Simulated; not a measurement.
**CuO2: convergence with k mesh**

CuO2:

```
Cu O
1.0
     1.41261   -5.21075    0.00000
     1.41261    5.21075    0.00000
     0.00000    0.00000    4.34342
Cu O
2 4
Direct
  0.16725 0.83275 0.75000
  0.83275 0.16725 0.25000
  0.78897 0.21103 0.75000
  0.21103 0.78897 0.25000
  0.55149 0.44851 0.75000
  0.44851 0.55149 0.25000
```

The cell comes from a database or a generator and needn't be the stable form of this composition.

```yaml
Program: an electronic-structure code
Task: convergence study
Functional: PBEsol
Potentials_or_basis: built-in PAW
Cutoff: "420 eV (not typed: the program's choice for these potentials)"
k_mesh: 3 × 3 × 2
Occupations: fermi-dirac, width 0.1 eV
Spin: no spin polarisation
```

These are the settings of the first run; the series varies k mesh, with any setting tied to it.

Hardware: 2 threads of Arm Neoverse V1, on a shared host.

Question: The values tried are 3 × 3 × 2, 4 × 4 × 3, 5 × 5 × 3, 6 × 6 × 4, 7 × 7 × 5, 9 × 9 × 6, 11 × 11 × 7, 13 × 13 × 9, 16 × 16 × 10, loosest first. From which on does the largest force stay within 0.005 eV/Å of the tightest run that finished?

Answer: From 11 × 11 × 7 on.

| k mesh | energy less the tightest run, at zero smearing (meV/atom) | pressure (GPa) | largest force (eV/Å) | SCF cycles | CPU time (s) | peak memory (GiB) |
| --- | --- | --- | --- | --- | --- | --- |
| 3 × 3 × 2 | -34.41 | -9.01 | 0.383 | 10 | 1.9 | 0.32 |
| 4 × 4 × 3 | 3.56 | -8.36 | 0.596 | 9 | 2.7 | 0.34 |
| 5 × 5 × 3 | 1.65 | -8.48 | 0.658 | 9 | 3.1 | 0.35 |
| 6 × 6 × 4 | 2.01 | -8.54 | 0.539 | 9 | 5.6 | 0.38 |
| 7 × 7 × 5 | 1.09 | -8.54 | 0.547 | 10 | 7.5 | 0.39 |
| 9 × 9 × 6 | -0.65 | -8.57 | 0.530 | 9 | 13 | 0.46 |
| 11 × 11 × 7 | -0.14 | -8.56 | 0.539 | 9 | 19 | 0.52 |
| 13 × 13 × 9 | 0.00 | -8.56 | 0.540 | 9 | 32 | 0.65 |
| 16 × 16 × 10 | 0.00 | -8.56 | 0.540 | 9 | 58 | 0.9 |

Against the tightest run, the energy stays within 1 meV/atom from 9 × 9 × 6 on; the pressure stays within 0.1 GPa from 5 × 5 × 3 on. Meshes of other sizes hit other points, so gaps and Fermi surfaces needn't settle smoothly. The tightest run that finished is the yardstick and may itself not be fully converged.

Caveat, for the tightest run too: the pressure holds a Pulay correction of +0.9 GPa for the finite cutoff; the run has no spin polarisation; semilocal functionals often make such compounds metallic where correlation or magnetic order opens a gap, which also shifts bond lengths; the PAW data sets come from PBE, with cores solved anew for the run's functional, which leaves a small shift of forces and pressure.
